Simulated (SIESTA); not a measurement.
The system is HfB.

```
Hf B
1.0
     0.00000    2.31000    2.31000
     2.31000    0.00000    2.31000
     2.31000    2.31000    0.00000
Hf B
1 1
Direct
  0.50000 0.50000 0.50000
  0.00000 0.00000 0.00000
```

- Program: SIESTA 5.4.2
- Task: relaxation of cell and atoms
- Functional: APBE
- Potentials or basis: PseudoDojo 0.4 standard (PBE files)
- Basis: DZP (energy shift 0.002 Ry)
- Grid cutoff: 1200 Ry
- Energy shift: 0.002 Ry
- k mesh: 8 × 8 × 8
- Occupations: fermi-dirac, width 0.05 eV
- Spin: no spin polarisation

At the start: pressure 33.8 GPa; volume 12.33 Å³/atom.

Task: How do energy, volume and symmetry change on relaxing?

Result: Over 5 steps the energy falls by 183.9 meV/atom and the volume is 14.31 Å³/atom (+16.1 %); space group Fm-3m (No. 225, to 0.05 Å).

The path:
```csv
step,energy change (eV),largest force (eV/Å),pressure (GPa),volume (Å³)
1,0.0000,0.0000,33.84,24.65
2,-0.0635,0.0000,30.10,24.97
3,-0.3610,0.0000,3.83,28.00
4,-0.3678,0.0000,0.15,28.59
5,-0.3678,0.0000,0.00,28.61
```

Final structure:
```
Hf B
1.0
     0.00000    2.42761    2.42761
     2.42761    0.00000    2.42761
     2.42761    2.42761    0.00000
Hf B
1 1
Direct
  0.50000 0.50000 0.50000
  0.00000 0.00000 0.00000
```

Caveat: semicore shells carry a single zeta, which can move pressures by several GPa and volumes by a few percent; the volume moved by over 15 %; the potentials were made for another functional, which shifts forces and pressure; the volume moved by +16 % from the deposited cell, more than functionals usually miss; the basis of atomic orbitals isn't converged, which shifts pressures, moduli and gaps.

Timing: the APBE cell relaxation behind this (2 atoms in its input) took 12 min of wall time on one thread of Arm Neoverse V1. Launch command: `siesta HfB.fdf > HfB.out 2>&1`. The host was shared with other jobs.
